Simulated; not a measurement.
# CH₄FOSeSi radical: a spread of methods and bases, part 2 of 2

Gaussian basis; the settings change from run to run. The steps go on from the part before.

## 9. PBEsol/cc-pVTZ

Options: restricted open-shell orbitals, atoms shaken by 0.15 Å, the search for lower states set to light.

in.yaml

```yaml
crystal:
  periodic: [false, false, false]
  atoms:
    - {symbol: C, position_ang: [1.235849, 0.234831, 1.147273]}
    - {symbol: O, position_ang: [0.523749, -1.175145, 0.346016]}
    - {symbol: Si, position_ang: [-1.018350, -0.704414, -0.406479]}
    - {symbol: F, position_ang: [-0.925326, -1.970005, -1.530743]}
    - {symbol: Se, position_ang: [-1.257914, 0.916996, -1.682479]}
    - {symbol: H, position_ang: [1.317811, 1.182960, 0.260155]}
    - {symbol: H, position_ang: [2.274210, -0.283783, 0.943101]}
    - {symbol: H, position_ang: [0.770686, 0.068133, 1.627664]}
    - {symbol: H, position_ang: [-1.727537, 1.540742, -0.831987]}
basis:
  gaussian: {orbitals: cc-pVTZ}
magnetization: {spin_polarized: false, initial_magnetization: 1}
hamiltonian: {xc: {name: PBEsol}}
scf: {lower_state_search: light}
output: {forces: true}
```

The run is started by

```
$ dft run in.yaml --threads 2 --pin off --events-out ev --progress --plain --max-ram 32768MiB --backend cpu
```

Log:

```text
Functional definition: PBEsol
  name "PBEsol"
  cite "Perdew et al., Phys. Rev. Lett. 100, 136406 (2008) doi:10.1103/PhysRevLett.100.136406"
  cite "Perdew, Burke & Ernzerhof, Phys. Rev. Lett. 77, 3865 (1996) doi:10.1103/PhysRevLett.77.3865"
  parent pbesol
  exchange = pbesol_x
  correlation = pbesol_c
1372 factors; their error is unknown
mean field evaluation 1: about -78964.1297 eV, gradient 9.6e1 eV
mean field evaluation 2: about -78605.3095 eV, gradient 2.9e2 eV
mean field evaluation 4: about -78968.2407 eV, gradient 9.6e1 eV
mean field evaluation 8: about -78989.8698 eV, gradient 1.4e0 eV
mean field evaluation 16: about -78989.8195 eV, gradient 7.6e-3 eV
mean field evaluation 32: about -78936.9197 eV, gradient 9.0e1 eV
mean field -78989.81950418 eV, -2902.8223255561 hartree, gradient 2.9e-5 eV, S^2 0.750000; 0 other end points of the search recorded, 0 dependent functions left out
the calculation of the forces begins
reference -78989.81954197 eV, -2902.8223269449 hartree; 38, 37 occupied and 185, 186 virtual orbitals, 1372 factors
Total energy: -78989.81954197 eV, -2902.8223269449 hartree
Atom 0 at     1.235849     0.234831     1.147273 Å, force    35.459576     9.289042   -42.189242 eV/Å
Atom 1 at     0.523749    -1.175145     0.346016 Å, force    -1.108729     3.235191    -0.304398 eV/Å
Atom 2 at    -1.018350    -0.704414    -0.406479 Å, force     2.897119    -5.517533     1.770531 eV/Å
Atom 3 at    -0.925326    -1.970005    -1.530743 Å, force    -0.613443     1.010048     0.909838 eV/Å
Atom 4 at    -1.257914     0.916996    -1.682479 Å, force     5.926368    -5.317536   -13.483177 eV/Å
Atom 5 at     1.317811     1.182960     0.260155 Å, force    -1.080289    -2.410891     3.127938 eV/Å
Atom 6 at     2.274210    -0.283783     0.943101 Å, force    -1.746604     1.221905     1.709754 eV/Å
Atom 7 at     0.770686     0.068133     1.627664 Å, force   -33.383037   -10.154437    37.144402 eV/Å
Atom 8 at    -1.727537     1.540742    -0.831987 Å, force    -6.350961     8.644211    11.314354 eV/Å
Dipole moment:     0.080261     0.735409     0.322317 e Å
```

It took 18 s on 2 threads, shared host.

Largest force 55.889 eV/Å, dipole 3.88 D.

## 10. PBEsol/aug-cc-pVDZ

Options: density fitting with cc-pVTZ-jkfit, D3(BJ) dispersion, relativity set to none.

in.yaml

```yaml
crystal:
  periodic: [false, false, false]
  atoms:
    - {symbol: C, position_ang: [1.101929, 0.124068, 0.908394]}
    - {symbol: O, position_ang: [0.441061, -0.931789, 0.242863]}
    - {symbol: Si, position_ang: [-1.039601, -0.870565, -0.433786]}
    - {symbol: F, position_ang: [-1.099459, -2.185021, -1.334257]}
    - {symbol: Se, position_ang: [-1.332555, 0.899401, -1.873432]}
    - {symbol: H, position_ang: [1.086495, 1.039398, 0.308425]}
    - {symbol: H, position_ang: [2.137464, -0.179239, 1.064756]}
    - {symbol: H, position_ang: [0.644289, 0.324376, 1.881540]}
    - {symbol: H, position_ang: [-1.851123, 1.733172, -0.781503]}
basis:
  gaussian: {orbitals: aug-cc-pVDZ, fitting: {mean_field: cc-pVTZ-jkfit}}
magnetization: {spin_polarized: true, initial_magnetization: 1}
hamiltonian: {xc: {name: PBEsol}, dispersion: d3bj, pseudopotentials: {relativity: none}}
output: {forces: true}
```

The command is unchanged.

Log:

```text
Functional definition: PBEsol
  name "PBEsol"
  cite "Perdew et al., Phys. Rev. Lett. 100, 136406 (2008) doi:10.1103/PhysRevLett.100.136406"
  cite "Perdew, Burke & Ernzerhof, Phys. Rev. Lett. 77, 3865 (1996) doi:10.1103/PhysRevLett.77.3865"
  parent pbesol
  exchange = pbesol_x
  correlation = pbesol_c
685 factors; integrals over basis functions are off by at most 2.1e-1 eV
mean field evaluation 1: about -78987.3535 eV, gradient 4.9e1 eV
mean field evaluation 2: about -78912.9166 eV, gradient 1.3e2 eV
mean field evaluation 4: about -78996.6736 eV, gradient 1.3e1 eV
mean field evaluation 8: about -78997.2415 eV, gradient 9.8e-2 eV
mean field evaluation 16: about -78997.2388 eV, gradient 1.3e-4 eV
mean field -78997.23880287 eV, -2903.0949797539 hartree, gradient 5.0e-5 eV, S^2 0.751932; 0 other end points of the search recorded, 0 dependent functions left out
the calculation of the forces begins
reference -78997.23888315 eV, -2903.0949827042 hartree; 38, 37 occupied and 130, 131 virtual orbitals, 685 factors
Total energy: -78997.33184504 eV, -2903.0983989906 hartree
Atom 0 at     1.101929     0.124068     0.908394 Å, force    -0.148310    -0.093602    -0.089692 eV/Å
Atom 1 at     0.441061    -0.931789     0.242863 Å, force     1.473260    -0.483868     0.490151 eV/Å
Atom 2 at    -1.039601    -0.870565    -0.433786 Å, force    -1.612945     1.556901     0.678951 eV/Å
Atom 3 at    -1.099459    -2.185021    -1.334257 Å, force     0.010715    -1.634758    -1.118947 eV/Å
Atom 4 at    -1.332555     0.899401    -1.873432 Å, force     0.123334     0.024545    -0.533853 eV/Å
Atom 5 at     1.086495     1.039398     0.308425 Å, force    -0.011313     0.486793    -0.323701 eV/Å
Atom 6 at     2.137464    -0.179239     1.064756 Å, force     0.530792    -0.168016     0.081479 eV/Å
Atom 7 at     0.644289     0.324376     1.881540 Å, force    -0.226362     0.103090     0.503372 eV/Å
Atom 8 at    -1.851123     1.733172    -0.781503 Å, force    -0.139171     0.208915     0.312239 eV/Å
Dipole moment:     0.140114     0.399982     0.362679 e Å
```

It took 7 s on 2 threads, shared host.

Largest force 2.342 eV/Å, dipole 2.68 D, ⟨S²⟩ 0.752.

## 11. All runs side by side

```csv
level,charge,multiplicity,geometry,functions,energy (eV),time
B3LYP5/x2c-TZVPPall,1,1,shaken,239,-79874.881,15 s
wB97/cc-pVTZ-DK,0,2,"relaxed, point charge",223,-79894.453,28 s
r2SCANh/cc-pVDZ,0,2,"relaxed, point charge",107,-79090.219,36 s
RPA/def2-SVPD,0,2,"relaxed, point charge",163,-79023.089,24 s
HSE06/def2-SVP,0,2,relaxed,112,-79062.895,32 s
RPBE/aug-cc-pVDZ,0,2,relaxed,168,-79090.914,9 s
B3LYP5/def2-SVPD,0,4,relaxed,163,-79069.176,32 s
PBEsol/cc-pVTZ,0,2,shaken,223,-78989.820,18 s
PBEsol/aug-cc-pVDZ,0,2,relaxed,168,-78997.332,7 s
```

## 12. Summary of results

What follows sums up all 2 parts.

| quantity | value |
| --- | --- |
| runs | 9 |
| quickest | PBEsol/aug-cc-pVDZ, 7 s |
| slowest | r2SCANh/cc-pVDZ, 36 s |
| spread of total energies, same state and geometry | 93.6 eV |
| dipole, same state and geometry | 2.60 to 2.97 D |

**Reading.** Run time spans a factor of 5, from PBEsol/aug-cc-pVDZ to r2SCANh/cc-pVDZ. The jobs differ in tasks and options as well as level. At the PBE0-D4/def2-TZVP geometry and in the same state, runs without warnings or point charges leave forces up to 2.71 eV/Å (RPBE/aug-cc-pVDZ), against 55.9 eV/Å where the atoms were moved. At that geometry and state the dipole changes by 14 % between the lowest and highest value.
